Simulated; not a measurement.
# Nb3B2: properties of a relaxed candidate, part 3 of 3

Aim: for this structure of Nb3B2, see whether it has a gap, which orbitals make up the states near it and how charge is shared, tighten the relaxation and test it by its phonons.

DFT PBE, scalar-relativistic, plane waves, PAW. Earlier steps stand in the parts before.

## 6. Phonon dispersion

input.yaml reads:

```yaml
crystal:
  lattice:
    - [6.2162081668, 0.0, 0.0]
    - [0.0, 6.2162081668, 0.0]
    - [0.0, 0.0, 3.3005679452]
  atoms:
    - { symbol: Nb, position: [0.0, 0.0, 0.0] }
    - { symbol: Nb, position: [0.5, 0.5, 0.0] }
    - { symbol: Nb, position: [0.8216548371, 0.3216548371, 0.5] }
    - { symbol: Nb, position: [0.6783451629, 0.8216548371, 0.5] }
    - { symbol: Nb, position: [0.3216548371, 0.1783451629, 0.5] }
    - { symbol: Nb, position: [0.1783451629, 0.6783451629, 0.5] }
    - { symbol: B, position: [0.6053063201, 0.1053063201, 0.0] }
    - { symbol: B, position: [0.8946936799, 0.6053063201, 0.0] }
    - { symbol: B, position: [0.1053063201, 0.3946936799, 0.0] }
    - { symbol: B, position: [0.3946936799, 0.8946936799, 0.0] }
basis:
  ecutwfc: 420
kpoints:
  mp_grid: { grid: [6, 6, 12] }
hamiltonian:
  xc: pbe
scf:
  occupations: { method: fermi_dirac, width: 0.15 }
output:
  eigenvalues: true
phonons:
  method: dfpt
  eigenvectors: true
  qmesh: [1, 1, 2]
  temperatures: { t_max: 1000, t_step: 100 }
  qpath:
    path:
      - [[0.0, 0.0, 0.0], [0.0, 0.5, 0.0], [0.5, 0.5, 0.0], [0.0, 0.0, 0.0], [0.0, 0.0, 0.5], [0.0, 0.5, 0.5], [0.5, 0.5, 0.5], [0.0, 0.0, 0.5]]
      - [[0.0, 0.5, 0.0], [0.0, 0.5, 0.5]]
      - [[0.5, 0.5, 0.0], [0.5, 0.5, 0.5]]
    npoints: 8
```

On the command line:

```
> dft run input.yaml --threads 1 --pin off --max-ram 2560MiB --backend cpu --events-out ev --progress --plain --runs-dir out
```

The log of the run:

```text
Warning: RAYON_NUM_THREADS=1 ignored (pool sized by the plan → 1); use --threads N
band count auto-derived: 56 (N_el = 90.0; filled up to band 45; 55 by the electrons, moments and atoms)
Engine: dft, x86_64-unknown-linux-gnu
Pseudopotentials: kind: paw
Pseudopotential: Nb, paw, valence charge 13, recommended cutoff 420 eV (normal), Nb.paw
Pseudopotential: B, paw, valence charge 3, recommended cutoff 420 eV (normal), B.paw
Functional definition: PBE
  parameter kappa = 0.804
  parameter beta = 0.06672455060314922
  exchange = pbe_x(kappa = kappa, mu = beta*pi^2/3)
  correlation = pbe_c(beta = beta)
Crystal: 10 atoms, lattice volume = 127.538 Å³
Basis set: ecut = 420 eV, 2519 PW (Γ), exchange–correlation on 96×96×48 points (8 copies of the dense FFT grid, shifted against one another)
Bands: 56, of which v1, the nominal top of the filled ones, is band 45 counted from 1 (44 counted from 0)
Symmetry: 16 space group operations
k-points: 70 of 432
Non-local potential: Nb, projectors of the file, l = 0: 3, l = 1: 2, l = 2: 2, l = 3: 1
Non-local potential: B, projectors of the file, l = 0: 2, l = 1: 2, l = 2: 1
PAW form: soft (Blöchl's): semilocal exchange-correlation on the pseudo side does not see the compensation charge
PAW one-centre angular grid: Nb, 590 points (default); XC on 64 Gauss nodes
PAW one-centre angular grid: B, 110 points (default); XC on 64 Gauss nodes
Initial density: superposition of atomic densities (neutral atoms: chi_scale 0, normalization atom), corrected by the library's trained network
Initial wavefunctions: pseudopotential atomic-orbital guess
Functional: x = pbe(κ = 0.804, μ = 0.2195149727645171), c = pbe(β = 0.06672455060314922)
SCF iter   1: F=—  HF=-27944.076534 eV  |F-HF|=—  |Δ(HF+E_count)|=         —  Δρ=3.97e-3  dr2=3.30e-2  ethr=1.77e-3  ⟨swp⟩=4.7  Hψ=14758  notcnv=0
preconditioner: auto → Kerker (q_TF=auto, 2.574 Å⁻¹)  [metal: Δε(μ)=0.020 eV  Ē_g=5.675 eV  σ=0.150 eV  W_gap=0.03  n_scr=38 (ndim 8)  ℏωp=21.3 eV  f_vac=0.000  D(μ)=3.17/eV (n_scr^D=14)]
SCF iter   2: F=—  HF=-27944.070081 eV  |F-HF|=—  |Δ(HF+E_count)|=   6.45e-3  Δρ=2.27e-3  dr2=1.07e-2  ethr=3.67e-5  ⟨swp⟩=1.0  Hψ=4551  notcnv=0
SCF iter   3: F=—  HF=-27944.067804 eV  |F-HF|=—  |Δ(HF+E_count)|=   2.28e-3  Δρ=2.97e-4  dr2=1.62e-4  ethr=1.19e-5  ⟨swp⟩=2.0  Hψ=5249  notcnv=0
SCF iter   4: F=—  HF=-27944.067759 eV  |F-HF|=—  |Δ(HF+E_count)|=   4.53e-5  Δρ=5.54e-5  dr2=3.35e-6  ethr=1.80e-7  ⟨swp⟩=2.0  Hψ=5292  notcnv=0
SCF iter   5: F=—  HF=-27944.067758 eV  |F-HF|=—  |Δ(HF+E_count)|=   9.30e-7  Δρ=8.43e-6  dr2=9.26e-8  ethr=3.73e-9  ⟨swp⟩=2.0  Hψ=5388  notcnv=0
SCF iter   6: F=—  HF=-27944.067758 eV  |F-HF|=—  |Δ(HF+E_count)|=   1.37e-8  Δρ=1.91e-6  dr2=3.00e-9  ethr=1.03e-10  ⟨swp⟩=2.4  Hψ=6575  notcnv=0
SCF iter   7: F=—  HF=-27944.067758 eV  |F-HF|=—  |Δ(HF+E_count)|=  3.46e-10  Δρ=3.59e-7  dr2=1.11e-10  ethr=3.34e-12  ⟨swp⟩=2.2  Hψ=6740  notcnv=0
SCF iter   8: F=-27944.067758 eV  HF=-27944.067758 eV  |F-HF|=7.28e-12  |Δ(HF+E_count)|=  2.55e-11  Δρ=5.76e-8  dr2=3.57e-12  ethr=1.00e-12  ⟨swp⟩=5.9  Hψ=15946  notcnv=0
the search or the solves at the SCF's close seem to have found levels that the self-consistency loop had missed (the run counts 1). By its estimate they hold under 1e-12 electrons; where the run keeps them, the occupations were computed again with them
SCF 1 converged in 8 iterations: F = -27944.067758 eV  dr2 = 3.57e-12
phonons: the bands overlap, so this run is a metal and interpolates without the dipole-dipole term. If the crystal is really an insulator or semiconductor, its LO-TO splitting is missing
NSCF: frozen V_eff on 70 k-points
NSCF: frozen V_eff on 140 k-points
DFPT response loops at q = (0, 0, 0) (fractional): preconditioner auto → Kerker (q_TF=auto, 2.574 Å⁻¹) (partly filled bands, converged f_vac=0.000); β = 1.00, the filter's whole step (`scf.mixing.beta` (0.50) is not read by the response loops under this deck's `scf.mixing.preconditioner`; to damp them name `kerker` or `kerker_dos`, under which they read `scf.mixing.beta`, and type it under 1.00, their step now; both keys bind the ground state too); Broyden in place of MSR1
the response loops of the zone centre start from zero, take more passes and end by a threshold: the memory limit or budget leaves too little room for the subspace of the ground state's own states beside the solves, or none could be made (phonons.method)
NSCF: frozen V_eff on 280 k-points
DFPT response loops at q = (0, 0, -0.5) (fractional): mixed as the last ones told, above
phonons.qmesh, q = [0.0000, 0.0000, -0.5000]: its response loops start from zero, take more passes and end by a threshold: the memory limit or budget leaves too little room for the subspace of the ground state's own states beside the solves, or none could be made (phonons.method)
SCF converged after 8 iterations
Free energy (F): -27944.067758 eV
Harris-Foulkes:  -27944.067758 eV  (|F-HF|=7.28e-12)
Internal energy: -27943.828756 eV  (E = F + TS)
E sigma→0 (E₀):  -27943.948257 eV
Entropy (-TS):   -0.239002 eV (-23.900 meV/atom)
Fermi energy:    17.574367 eV
--- Per-component energies (eV) ---
  E_band       = -313.088478
  E_kinetic    = 2564.294658
  E_local      = -4236.184980  (includes V_loc(G=0)·N_el)
  E_nonlocal   = 757.022897
  E_hartree    = 1346.453557
  E_xc         = -1187.085239
  E_vxc        = -1437.589699  (∫ρ·V_xc dr)
  E_paw        = -18752.741411  (= ΣΔE_a)
  E_vpaw       = -653.538526  (= ΣTr[D̂ρ^β])
  E_aug_tail   = 0.000031  (compensation charges beyond the density's cutoff)
  E_ewald      = -8435.588268
  E_smearing   = -0.239002  (= −TS)
  E_closure    = 0.000000  (closes the sum)
  Σ components = -27944.067758   (vs F -27944.067758, Δ=0.00e0)
--- Band table (eV; the first three rows and the last of 70) ---
  k-point 0: bands = ["-37.0595", "-36.9364", "-36.9364", "-36.9290", "-36.6759", "-36.5934", "-13.6283", "-13.6283", "-13.3748", "-13.2664", "-13.1634", "-13.0615", "-13.0615", "-13.0575", "-12.9680", "-12.9680", "-12.9576", "-12.8761", "-12.7344", "-12.7344", "-12.6660", "-12.4066", "-12.3120", "-12.3120", "7.3040", "8.9720", "11.4384", "11.4384", "12.7830", "13.0421", "14.1894", "14.3387", "14.3387", "14.3725", "14.5220", "14.8505", "15.3800", "15.3800", "15.5129", "16.1119", "16.5595", "16.5595", "16.7493", "17.1306", "17.9171", "18.1574", "18.2114", "18.2114", "19.5882", "19.8586", "19.8586", "19.8703", "20.2276", "20.2276", "20.2913", "21.0151"]
  k-point 1: bands = ["-37.0538", "-36.9349", "-36.9349", "-36.9277", "-36.6744", "-36.5966", "-13.6079", "-13.6079", "-13.3715", "-13.2785", "-13.2283", "-13.1295", "-13.1295", "-13.0538", "-12.9772", "-12.9571", "-12.9571", "-12.8739", "-12.6899", "-12.6899", "-12.6134", "-12.4349", "-12.3328", "-12.3328", "7.4066", "8.9523", "11.5119", "11.5119", "12.8188", "13.1229", "14.2499", "14.3461", "14.3461", "14.3610", "14.5885", "14.8561", "15.3335", "15.3335", "15.6062", "15.9149", "16.0085", "16.3490", "16.3490", "17.4911", "17.9070", "18.5063", "18.5063", "18.5955", "19.1887", "19.1887", "19.9509", "20.0868", "20.2833", "20.6812", "20.6812", "20.8707"]
  k-point 2: bands = ["-37.0377", "-36.9310", "-36.9310", "-36.9239", "-36.6705", "-36.6060", "-13.5488", "-13.5488", "-13.3666", "-13.3625", "-13.3066", "-13.2597", "-13.2597", "-13.0495", "-13.0303", "-12.9421", "-12.9421", "-12.8682", "-12.6083", "-12.6083", "-12.5105", "-12.5081", "-12.3938", "-12.3938", "7.7005", "8.8816", "11.7071", "11.7071", "12.9729", "13.2668", "14.3047", "14.3047", "14.3057", "14.4181", "14.5740", "14.7527", "15.2684", "15.2684", "15.3195", "15.8698", "16.0196", "16.0240", "16.0240", "16.8177", "18.4573", "18.4573", "18.7173", "18.9922", "18.9922", "19.4720", "20.1561", "20.3096", "20.3330", "20.3330", "20.3850", "20.8910"]
  k-point 69: bands = ["-36.9340", "-36.9340", "-36.9155", "-36.9155", "-36.6551", "-36.6551", "-13.6555", "-13.6555", "-13.5342", "-13.5342", "-13.2451", "-13.2451", "-13.1747", "-13.1747", "-12.9977", "-12.9977", "-12.9095", "-12.9095", "-12.8513", "-12.8513", "-12.4499", "-12.4499", "-12.4228", "-12.4228", "9.1583", "9.1583", "11.2668", "11.2668", "12.8114", "12.8114", "13.9811", "13.9811", "14.7104", "14.7104", "15.2490", "15.2490", "15.7145", "15.7145", "15.7802", "15.7802", "15.7877", "15.7877", "16.0226", "16.0226", "16.6229", "16.6229", "20.0268", "20.0268", "20.7024", "20.7024", "20.9377", "20.9377", "21.0327", "21.0327", "21.3712", "21.3712"]
--- Phonons (Γ-DFPT): 6 representative perturbations + reference (Σ response iterations 44) ---
  ASR residual: 9.717e-4 → 0.000e0 eV/Å²; symmetrization residual: 4.459e-6 eV/Å²
  ASR residual per site (eV/Å²): 9.72e-4 9.72e-4 8.91e-4 8.91e-4 8.91e-4 8.91e-4 3.09e-6 3.09e-6 3.09e-6 3.09e-6
  Γ frequencies (cm⁻¹): 0.00 0.00 0.00 186.11 188.83 193.99 195.78 195.78 199.01 199.01 218.20 230.90 230.90 244.33 248.03 253.51 279.62 279.62 463.70 468.55 468.55 479.23 479.23 480.83 513.37 513.37 542.01 548.33 594.55 634.92
--- Phonons (arbitrary-q DFPT): 2 irreducible q on the 1×1×2 mesh ---
  q = [0.0000, 0.0000, 0.0000] (star 1, of the zone-centre solve; hermiticity 4.62e-7, symmetrization 1.65e-13): -0.00 -0.00 0.00 186.11 188.83 193.99 195.78 195.78 199.01 199.01 218.20 230.90 230.90 244.33 248.03 253.51 279.62 279.62 463.70 468.55 468.55 479.23 479.23 480.83 513.37 513.37 542.01 548.33 594.55 634.92
  q = [0.0000, 0.0000, -0.5000] (star 1, 6 solved perturbations in 679 linear systems a pass and spin channel, the states on 140 of 432 k-point pairs; hermiticity 2.81e-7, symmetrization 9.52e-14): 180.96 180.96 192.35 211.09 211.09 211.36 219.18 220.50 220.50 224.89 224.89 232.56 235.60 239.89 261.99 261.99 265.20 282.60 459.79 459.79 495.01 502.65 502.65 517.17 528.98 537.92 537.92 547.86 602.61 617.50
  sum rule: each row above includes the acoustic sum rule's correction from the zone centre's row sums; it moved no ω² by more than (1.69 cm⁻¹)²
  mesh force constants: q→R imaginary residual 0.00e0; ASR residual 9.717e-4 → 0.000e0 eV/Å²; symmetrization residual 1.421e-14 eV/Å²
  interpolated dispersion: 75 rows × 30 modes
  density of states and harmonic sums: on the 10×10×20 q-mesh, interpolated from the force constants of a 1×1×2 supercell (no non-analytic term)
  largest difference from the sums on the solved wave vectors: F 2.52e-1 eV, S 3.82e-4 and C_V 1.29e-4 eV/K
  zero-point energy: 0.625453 eV/cell   skipped modes (ω ≤ 0): 3   left out of the sums: 5.00e-5 of the cell's modes: C_V's classical limit lies that fraction below 3 k_B per atom; for a crystal, a wire or a layer, F and S can be off by more, and a phonons.interpolated_qmesh denser along its periods is the remedy for the sampling
```

Wall time 20 min (1 thread of Intel Xeon 6975P-C (Granite Rapids), shared host); peak memory 2 GiB.

Frequencies at the path's corners, from the force constants of the 1×1×2 mesh (cm⁻¹):

```
point                                                                                                              frequencies
    X  113 113 118 118 170 170 199 199 207 207 227 227 232 232 258 258 266 266 470 470 470 470 482 482 502 502 551 551 617 617
    M  143 143 157 157 165 165 183 183 213 213 214 214 238 238 239 239 267 267 470 470 472 472 480 480 497 497 554 554 617 617
    Z  181 181 192 211 211 211 219 220 220 225 225 233 236 240 262 262 265 283 460 460 495 503 503 517 529 538 538 548 603 618
    R  190 190 196 196 215 215 215 215 218 218 229 229 247 247 266 266 268 268 458 458 497 497 510 510 537 537 540 540 611 611
    A  186 186 197 197 211 211 217 217 231 231 236 236 242 242 254 254 273 273 456 456 496 496 512 512 537 537 538 538 612 612
```

Phonon density of states in bins of 20 cm⁻¹:

(bin centre (cm⁻¹), share of modes (%)): (10, 0.0), (30, 0.0), (50, 0.1), (70, 0.3), (90, 0.6), (110, 1.0), (130, 1.6), (150, 2.6), (170, 4.2), (190, 8.0), (210, 12.7), (230, 12.1), (250, 8.7), (270, 7.9), (290, 0.0), (310, 0.0), (330, 0.0), (350, 0.0), (370, 0.0), (390, 0.0), (410, 0.0), (430, 0.0), (450, 1.5), (470, 7.1), (490, 8.4), (510, 7.0), (530, 4.4), (550, 4.9), (570, 0.0), (590, 0.1), (610, 5.7), (630, 0.9)

phthermo.tsv, divided by the number of atoms:

```csv
T (K),F_vib (meV),S (k_B),C_V (k_B)
0,62.5,0.00,0.00
100,61.6,0.41,0.92
200,53.8,1.39,1.90
300,38.0,2.26,2.38
400,15.4,2.98,2.61
500,-13.0,3.58,2.74
600,-46.0,4.08,2.81
700,-83.1,4.52,2.86
800,-123.8,4.91,2.89
900,-167.6,5.25,2.91
1000,-214.1,5.56,2.93
```

## 7. Summary of results

This closing draws on all 3 parts.

```
                       quantity                         value
                            gap                  none (metal)
      states at the Fermi level          2.72 per eV per cell
                  Bader charges  Nb +0.52 to +0.94, B -1.20 e
highest frequency on the q mesh                      635 cm⁻¹
              zero-point energy                 62.5 meV/atom
             S and C_V at 300 K        2.26 and 2.38 k_B/atom
```

In words: There is no gap at this level. Of the projected weight within 0.25 eV of the Fermi level, the largest part is Nb 4d (80 %). Charge transfer between the atoms is strong (Bader charges up to 1.2 e). On the 1×1×2 q mesh all modes are real. The q mesh is coarse, so values between its points are rough. At 300 K the heat capacity has reached 79 % of the Dulong–Petit value. For a metal these values are sensitive to the k mesh.
